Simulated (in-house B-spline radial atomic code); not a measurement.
# Bh¹³⁺: excited configurations

Wanted: excitation energies of Bh¹³⁺ as differences of total energies (ΔSCF).

Method: Dirac-Hartree-Fock, average of configuration, Fermi nucleus, basis-set limit. Code: in-house B-spline radial atomic code version 1.

## (1) Starting point

* element: bohrium (Z = 107)
* charge: +13
* electrons: 94
* configuration: [Rn] 5f8
* Hamiltonian: Dirac-Coulomb
* nucleus: Fermi, rms radius 5.973 fm

The outer shells:

[Rn] 5f8
```
[Rn] core
5f [↑↓][↑ ][↑ ][↑ ][↑ ][↑ ][↑ ]
```

The boxes draw the filling by Hund's rule, which heavy ions in jj coupling don't follow; these runs average over all states of the configuration.

Input settings:

```ini
Z = 107
electrons = 94.0
configuration = [Rn] 5f8
hamiltonian = dirac
method = hf
spin_polarised = False
nucleus = fermi
rms_radius = 5.973322202599964
mass_number = 270
atomic_mass = 270.133366
speed_of_light = 137.035999084
```

This reference run was done before. Its total energy is -41717.755366 hartree, and its levels are (the highest eight at most):

| orbital | occupation | energy (eV) | <r> (bohr) |
| --- | --- | --- | --- |
| 5p3/2 | 4 | -644.64 | 0.5835 |
| 5d3/2 | 4 | -491.05 | 0.6204 |
| 5d5/2 | 6 | -466.68 | 0.6434 |
| 6s1/2 | 2 | -334.85 | 0.9761 |
| 6p1/2 | 2 | -292.86 | 1.023 |
| 5f5/2 | 3.42857 | -289.59 | 0.7326 |
| 5f7/2 | 4.57143 | -284.57 | 0.7453 |
| 6p3/2 | 4 | -249.94 | 1.168 |

## (2) Configuration [Xe] 4f14 5d10 5f8 6s2 6p5 7g1

The settings differ from step 1 so:

```diff
@@ -2,3 +2,3 @@
 electrons = 94.0
-configuration = [Rn] 5f8
+configuration = [Xe] 4f14 5d10 5f8 6s2 6p5 7g1
 hamiltonian = dirac
```

The program writes no log. Results of the run, from its result record (rounded, main fields):

```text
status: converged
iterations: 10
energy [hartree]: {"total": -41710.4285658, "kinetic": 56723.4606502, "nuclear": -112001.484858, "coulomb": 14171.6923623, "exact_exchange": -604.096719889}
breit [hartree]: {"gaunt": 74.103, "retardation": -7.607831, "frequency_dependence": -2.076399}
qed [hartree]: {"self_energy": 68.25899, "uehling": -22.21274, "wichmann_kroll": 1.363705}
recoil [hartree]: 0.04335655
total_with_corrections [hartree]: -41598.5564848
orbitals [hartree, bohr; first row names the columns]:
  - ["name", "occ", "eps", "<r>"]
  - ["1s1/2", 2.0, -6266.2757, 0.010697]
  - ["2s1/2", 2.0, -1261.6241, 0.043931]
  - ["2p1/2", 2.0, -1223.7094, 0.034605]
  - ["2p3/2", 4.0, -915.16769, 0.047077]
  - ["3s1/2", 2.0, -344.72351, 0.11564]
  - ["3p1/2", 2.0, -327.03904, 0.10752]
  - ["3p3/2", 4.0, -252.6464, 0.12967]
  - ["3d3/2", 4.0, -225.59721, 0.11097]
  - ["3d5/2", 6.0, -212.25428, 0.11715]
  - ["4s1/2", 2.0, -104.89353, 0.24846]
  - ["4p1/2", 2.0, -96.444208, 0.24465]
  - ["4p3/2", 4.0, -75.402532, 0.28471]
  - ["4d3/2", 4.0, -62.284899, 0.27697]
  - ["4d5/2", 6.0, -58.706934, 0.28809]
  - ["5s1/2", 2.0, -33.805384, 0.49672]
  - ["5p1/2", 2.0, -30.044219, 0.50769]
  - ["5p3/2", 4.0, -24.177955, 0.58407]
  - ["4f5/2", 6.0, -41.476223, 0.26858]
  - ["4f7/2", 8.0, -40.457187, 0.27379]
  - ["5d3/2", 4.0, -18.53407, 0.61931]
  - ["5d5/2", 6.0, -17.63832, 0.64233]
  - ["5f5/2", 3.4286, -11.119436, 0.72898]
  - ["5f7/2", 4.5714, -10.935335, 0.74149]
  - ["6s1/2", 2.0, -12.679564, 0.9699]
  - ["6p1/2", 1.6667, -11.171991, 1.0155]
  - ["6p3/2", 3.3333, -9.5713208, 1.1564]
  - ["7g7/2", 0.44444, -2.3636819, 3.6532]
  - ["7g9/2", 0.55556, -2.3612255, 3.658]
sum_r [bohr^k]: {"-1": 1047.299, "1": 38.9499, "2": 39.56069}
energy_minus_base [hartree]: 7.32680007
energy_minus_base_with_corrections [hartree]: 7.31065731
```

Wall time 3 s (1 thread, shared host).

energy_minus_base is the energy less that of the reference run.

## (3) [Xe] 4f13 5d10 5f8 6s2 6p6 8g1

The settings differ from step 2 so:

```diff
@@ -2,3 +2,3 @@
 electrons = 94.0
-configuration = [Xe] 4f14 5d10 5f8 6s2 6p5 7g1
+configuration = [Xe] 4f13 5d10 5f8 6s2 6p6 8g1
 hamiltonian = dirac
```

Main fields:

```text
status: converged
iterations: 10
energy [hartree]: {"total": -41679.7214764, "kinetic": 56701.4146786, "nuclear": -111842.067126, "coulomb": 14061.0988334, "exact_exchange": -600.167861968}
breit [hartree]: {"gaunt": 74.11813, "retardation": -7.612286, "frequency_dependence": -2.079251}
qed [hartree]: {"self_energy": 68.27727, "uehling": -22.21681, "wichmann_kroll": 1.363969}
recoil [hartree]: 0.04336946
total_with_corrections [hartree]: -41567.8270838
orbitals [hartree, bohr; first row names the columns]:
  - ["name", "occ", "eps", "<r>"]
  - ["1s1/2", 2.0, -6267.8203, 0.010697]
  - ["2s1/2", 2.0, -1263.2942, 0.043933]
  - ["2p1/2", 2.0, -1225.3513, 0.034607]
  - ["2p3/2", 4.0, -916.85051, 0.04708]
  - ["3s1/2", 2.0, -346.49696, 0.11563]
  - ["3p1/2", 2.0, -328.80616, 0.10751]
  - ["3p3/2", 4.0, -254.39862, 0.12963]
  - ["3d3/2", 4.0, -227.34515, 0.11094]
  - ["3d5/2", 6.0, -214.00303, 0.11711]
  - ["4s1/2", 2.0, -106.33636, 0.24792]
  - ["4p1/2", 2.0, -97.887036, 0.24404]
  - ["4p3/2", 4.0, -76.706684, 0.28376]
  - ["4d3/2", 4.0, -63.585073, 0.27582]
  - ["4d5/2", 6.0, -59.973082, 0.2868]
  - ["5s1/2", 2.0, -34.584419, 0.49315]
  - ["5p1/2", 2.0, -30.805062, 0.50306]
  - ["5p3/2", 4.0, -24.809123, 0.5777]
  - ["4f5/2", 5.5714, -42.894279, 0.26645]
  - ["4f7/2", 7.4286, -41.861443, 0.27155]
  - ["5d3/2", 4.0, -19.116282, 0.6119]
  - ["5d5/2", 6.0, -18.190414, 0.63428]
  - ["5f5/2", 3.4286, -11.590456, 0.71331]
  - ["5f7/2", 4.5714, -11.393521, 0.72538]
  - ["6s1/2", 2.0, -13.038903, 0.96003]
  - ["6p1/2", 2.0, -11.460765, 1.0036]
  - ["6p3/2", 4.0, -9.8026226, 1.1429]
  - ["8g7/2", 0.44444, -1.7965916, 5.0805]
  - ["8g9/2", 0.55556, -1.7948156, 5.0862]
sum_r [bohr^k]: {"-1": 1045.81, "1": 40.82342, "2": 54.30565}
energy_minus_base [hartree]: 38.0338895
energy_minus_base_with_corrections [hartree]: 38.0400583
```

It took 3.1 s on 1 thread, shared host.

Radial density 4πr²n(r) and radial functions P(r) = rR(r):

| r (bohr) | 4πr²n | 4f7/2 | 5f7/2 | 8g9/2 |
| --- | --- | --- | --- | --- |
| 0.00168 | 92.20 | 0.0000 | 0.0000 | 0.0000 |
| 0.00273 | 136.1 | 0.0000 | 0.0000 | 0.0000 |
| 0.00445 | 174.9 | 0.0000 | 0.0000 | 0.0000 |
| 0.00725 | 183.9 | 0.0002 | 0.0001 | 0.0000 |
| 0.0118 | 162.0 | 0.0015 | 0.0007 | 0.0000 |
| 0.0192 | 169.6 | 0.0082 | 0.0041 | 0.0000 |
| 0.0313 | 214.2 | 0.0418 | 0.0208 | 0.0001 |
| 0.0511 | 182.6 | 0.1812 | 0.0896 | 0.0007 |
| 0.0832 | 208.7 | 0.6098 | 0.2952 | 0.0043 |
| 0.135 | 164.6 | 1.4281 | 0.6445 | 0.0218 |
| 0.221 | 163.4 | 2.0349 | 0.6745 | 0.0819 |
| 0.359 | 80.21 | 1.4315 | -0.2720 | 0.2033 |
| 0.585 | 59.33 | 0.3767 | -1.2902 | 0.3043 |
| 0.953 | 23.77 | 0.0252 | -0.9292 | 0.1426 |
| 1.55 | 3.362 | 0.0002 | -0.1962 | -0.3129 |
| 2.53 | 0.02559 | 0.0000 | -0.0070 | 0.0949 |
| 4.12 | 0.002199 | 0.0000 | 0.0000 | 0.0485 |
| 6.71 | 0.2094 | 0.0000 | 0.0000 | -0.4582 |
| 10.9 | 0.0001463 | 0.0000 | 0.0000 | -0.0122 |
| 17.8 | 6.769e-11 | 0.0000 | 0.0000 | 0.0000 |

On the record's full grid the radial density has clear maxima near r = 0.0057, 0.031, 0.11, 0.22, 3.2, 5.3 bohr.

X-ray form factor of the spherical density:

| sinθ/λ (1/Å) | f (electrons) |
| --- | --- |
| 0 | 94.000 |
| 0.1 | 91.266 |
| 0.2 | 86.410 |
| 0.3 | 79.511 |
| 0.4 | 72.071 |
| 0.6 | 58.783 |
| 0.8 | 49.129 |
| 1 | 42.164 |
| 1.4 | 32.545 |
| 1.8 | 25.815 |
| 2.5 | 17.792 |
| 4 | 11.349 |
| 6 | 6.760 |

## (4) Configuration [Rn] 5f7 8s1

The settings differ from step 3 so:

```diff
@@ -2,3 +2,3 @@
 electrons = 94.0
-configuration = [Xe] 4f13 5d10 5f8 6s2 6p6 8g1
+configuration = [Rn] 5f7 8s1
 hamiltonian = dirac
```

Main fields:

```text
status: converged
iterations: 9
energy [hartree]: {"total": -41711.2189318, "kinetic": 56729.0308123, "nuclear": -111989.942802, "coulomb": 14153.6732229, "exact_exchange": -603.980164853}
breit [hartree]: {"gaunt": 74.13089, "retardation": -7.611671, "frequency_dependence": -2.077723}
qed [hartree]: {"self_energy": 68.26935, "uehling": -22.21536, "wichmann_kroll": 1.363872}
recoil [hartree]: 0.04336021
total_with_corrections [hartree]: -41599.3162086
orbitals [hartree, bohr; first row names the columns]:
  - ["name", "occ", "eps", "<r>"]
  - ["1s1/2", 2.0, -6266.4167, 0.010697]
  - ["2s1/2", 2.0, -1261.8238, 0.043932]
  - ["2p1/2", 2.0, -1223.897, 0.034605]
  - ["2p3/2", 4.0, -915.37207, 0.047078]
  - ["3s1/2", 2.0, -344.97175, 0.11565]
  - ["3p1/2", 2.0, -327.28375, 0.10752]
  - ["3p3/2", 4.0, -252.89445, 0.12967]
  - ["3d3/2", 4.0, -225.83815, 0.11097]
  - ["3d5/2", 6.0, -212.49734, 0.11715]
  - ["4s1/2", 2.0, -105.13879, 0.24843]
  - ["4p1/2", 2.0, -96.688611, 0.24461]
  - ["4p3/2", 4.0, -75.641963, 0.28465]
  - ["4d3/2", 4.0, -62.520477, 0.27692]
  - ["4d5/2", 6.0, -58.941433, 0.28803]
  - ["5s1/2", 2.0, -34.015457, 0.49595]
  - ["5p1/2", 2.0, -30.24496, 0.50632]
  - ["5p3/2", 4.0, -24.351318, 0.58172]
  - ["4f5/2", 6.0, -41.708958, 0.26851]
  - ["4f7/2", 8.0, -40.689414, 0.27372]
  - ["5d3/2", 4.0, -18.675464, 0.61744]
  - ["5d5/2", 6.0, -17.77084, 0.64006]
  - ["6s1/2", 2.0, -12.803985, 0.96526]
  - ["6p1/2", 2.0, -11.23129, 1.0101]
  - ["6p3/2", 4.0, -9.5952522, 1.15]
  - ["5f5/2", 3.0, -11.250631, 0.72345]
  - ["5f7/2", 4.0, -11.061665, 0.73559]
  - ["8s1/2", 1.0, -3.9120545, 2.7327]
sum_r [bohr^k]: {"-1": 1047.192, "1": 38.27763, "2": 32.92512}
energy_minus_base [hartree]: 6.53643402
energy_minus_base_with_corrections [hartree]: 6.55093351
```

It took 2.3 s on 1 thread, shared host.

## (5) Run with [Xe] 4f14 5d10 5f8 6s2 6p5 10g1

The settings differ from step 4 so:

```diff
@@ -2,3 +2,3 @@
 electrons = 94.0
-configuration = [Rn] 5f7 8s1
+configuration = [Xe] 4f14 5d10 5f8 6s2 6p5 10g1
 hamiltonian = dirac
```

Main fields:

```text
status: converged
iterations: 10
energy [hartree]: {"total": -41709.1725325, "kinetic": 56722.3055942, "nuclear": -111980.886127, "coulomb": 14153.4698562, "exact_exchange": -604.061855388}
breit [hartree]: {"gaunt": 74.10398, "retardation": -7.607964, "frequency_dependence": -2.076429}
qed [hartree]: {"self_energy": 68.25921, "uehling": -22.21279, "wichmann_kroll": 1.363709}
recoil [hartree]: 0.04335465
total_with_corrections [hartree]: -41597.2994692
orbitals [hartree, bohr; first row names the columns]:
  - ["name", "occ", "eps", "<r>"]
  - ["1s1/2", 2.0, -6266.4689, 0.010697]
  - ["2s1/2", 2.0, -1261.8184, 0.043931]
  - ["2p1/2", 2.0, -1223.9034, 0.034605]
  - ["2p3/2", 4.0, -915.36219, 0.047077]
  - ["3s1/2", 2.0, -344.9202, 0.11564]
  - ["3p1/2", 2.0, -327.23547, 0.10752]
  - ["3p3/2", 4.0, -252.84355, 0.12967]
  - ["3d3/2", 4.0, -225.79374, 0.11097]
  - ["3d5/2", 6.0, -212.45102, 0.11715]
  - ["4s1/2", 2.0, -105.09369, 0.24846]
  - ["4p1/2", 2.0, -96.644213, 0.24465]
  - ["4p3/2", 4.0, -75.602985, 0.28471]
  - ["4d3/2", 4.0, -62.48503, 0.27697]
  - ["4d5/2", 6.0, -58.907166, 0.2881]
  - ["5s1/2", 2.0, -34.004496, 0.49667]
  - ["5p1/2", 2.0, -30.242839, 0.50763]
  - ["5p3/2", 4.0, -24.374433, 0.58395]
  - ["4f5/2", 6.0, -41.675906, 0.26858]
  - ["4f7/2", 8.0, -40.656936, 0.27379]
  - ["5d3/2", 4.0, -18.728931, 0.6191]
  - ["5d5/2", 6.0, -17.83247, 0.64208]
  - ["5f5/2", 3.4286, -11.310027, 0.72834]
  - ["5f7/2", 4.5714, -11.12554, 0.74081]
  - ["6s1/2", 2.0, -12.86282, 0.96909]
  - ["6p1/2", 1.6667, -11.353319, 1.0145]
  - ["6p3/2", 3.3333, -9.7478143, 1.1548]
  - ["10g7/2", 0.44444, -1.1060131, 8.7412]
  - ["10g9/2", 0.55556, -1.1052026, 8.7484]
sum_r [bohr^k]: {"-1": 1047.107, "1": 44.02254, "2": 110.6489}
energy_minus_base [hartree]: 8.58283337
energy_minus_base_with_corrections [hartree]: 8.56767289
```

Wall time 3.2 s (1 thread, shared host).

## (6) Run with [Xe] 4f14 5d9 5f8 6s2 6p6 9p1

The settings differ from step 5 so:

```diff
@@ -2,3 +2,3 @@
 electrons = 94.0
-configuration = [Xe] 4f14 5d10 5f8 6s2 6p5 10g1
+configuration = [Xe] 4f14 5d9 5f8 6s2 6p6 9p1
 hamiltonian = dirac
```

Main fields:

```text
status: converged
iterations: 9
energy [hartree]: {"total": -41702.8040465, "kinetic": 56719.1900535, "nuclear": -111948.759968, "coulomb": 14129.3947334, "exact_exchange": -602.628865233}
breit [hartree]: {"gaunt": 74.10716, "retardation": -7.608038, "frequency_dependence": -2.077833}
qed [hartree]: {"self_energy": 68.26632, "uehling": -22.21459, "wichmann_kroll": 1.363833}
recoil [hartree]: 0.0433656
total_with_corrections [hartree]: -41590.9238253
orbitals [hartree, bohr; first row names the columns]:
  - ["name", "occ", "eps", "<r>"]
  - ["1s1/2", 2.0, -6266.7966, 0.010697]
  - ["2s1/2", 2.0, -1262.1779, 0.043931]
  - ["2p1/2", 2.0, -1224.2606, 0.034605]
  - ["2p3/2", 4.0, -915.72174, 0.047077]
  - ["3s1/2", 2.0, -345.25585, 0.11564]
  - ["3p1/2", 2.0, -327.57494, 0.10751]
  - ["3p3/2", 4.0, -253.17565, 0.12966]
  - ["3d3/2", 4.0, -226.12826, 0.11097]
  - ["3d5/2", 6.0, -212.78366, 0.11715]
  - ["4s1/2", 2.0, -105.39777, 0.24843]
  - ["4p1/2", 2.0, -96.947836, 0.24461]
  - ["4p3/2", 4.0, -75.900953, 0.28462]
  - ["4d3/2", 4.0, -62.773967, 0.27719]
  - ["4d5/2", 6.0, -59.194205, 0.28833]
  - ["5s1/2", 2.0, -34.214584, 0.49551]
  - ["5p1/2", 2.0, -30.43065, 0.50574]
  - ["5p3/2", 4.0, -24.519611, 0.58108]
  - ["4f5/2", 6.0, -41.972595, 0.26842]
  - ["4f7/2", 8.0, -40.952767, 0.27362]
  - ["5d3/2", 3.6, -18.900838, 0.61626]
  - ["5d5/2", 5.4, -17.994706, 0.63868]
  - ["5f5/2", 3.4286, -11.413709, 0.72171]
  - ["5f7/2", 4.5714, -11.22258, 0.73375]
  - ["6s1/2", 2.0, -12.956712, 0.96395]
  - ["6p1/2", 2.0, -11.384284, 1.0079]
  - ["6p3/2", 4.0, -9.7385599, 1.147]
  - ["9p1/2", 0.33333, -2.5378234, 4.1136]
  - ["9p3/2", 0.66667, -2.3799262, 4.3886]
sum_r [bohr^k]: {"-1": 1046.807, "1": 39.89306, "2": 45.24896}
energy_minus_base [hartree]: 14.9513193
energy_minus_base_with_corrections [hartree]: 14.9433168
```

Wall time 2.6 s (1 thread, shared host).

## (7) Energies above the reference

| net move | configuration | energy above the reference (eV) | with Breit, QED, recoil (eV) | largest <r> (bohr) |
| --- | --- | --- | --- | --- |
| 5f → 8s | [Rn] 5f7 8s1 | 177.87 | 178.26 | 2.73 |
| 6p → 7g | [Xe] 4f14 5d10 5f8 6s2 6p5 7g1 | 199.37 | 198.93 | 3.66 |
| 6p → 10g | [Xe] 4f14 5d10 5f8 6s2 6p5 10g1 | 233.55 | 233.14 | 8.75 |
| 5d → 9p | [Xe] 4f14 5d9 5f8 6s2 6p6 9p1 | 406.85 | 406.63 | 4.39 |
| 4f → 8g | [Xe] 4f13 5d10 5f8 6s2 6p6 8g1 | 1034.95 | 1035.12 | 5.09 |

Quantum defects of the promoted electron, δ = n − ζ/√(−2ε) with ζ = 14 and ε its orbital energy in hartree:

| promotion | δ |
| --- | --- |
| 5f → 8s | 2.995 |
| 6p → 7g | 0.559 |
| 6p → 10g | 0.585 |
| 5d → 9p | 2.653 |
| 4f → 8g | 0.612 |

**Reading.** The energies run from 177.87 eV (5f → 8s) to 1034.95 eV (4f → 8g). Koopmans' estimate of the ionisation threshold is 249.94 eV; 2 configurations exceed it by over 2 % and could autoionise. Two partly filled shells share a symmetry and can mix in the average, which may lower the energy, for: 4f → 8g. These are averages over configurations, without correlation, not spectroscopic levels.
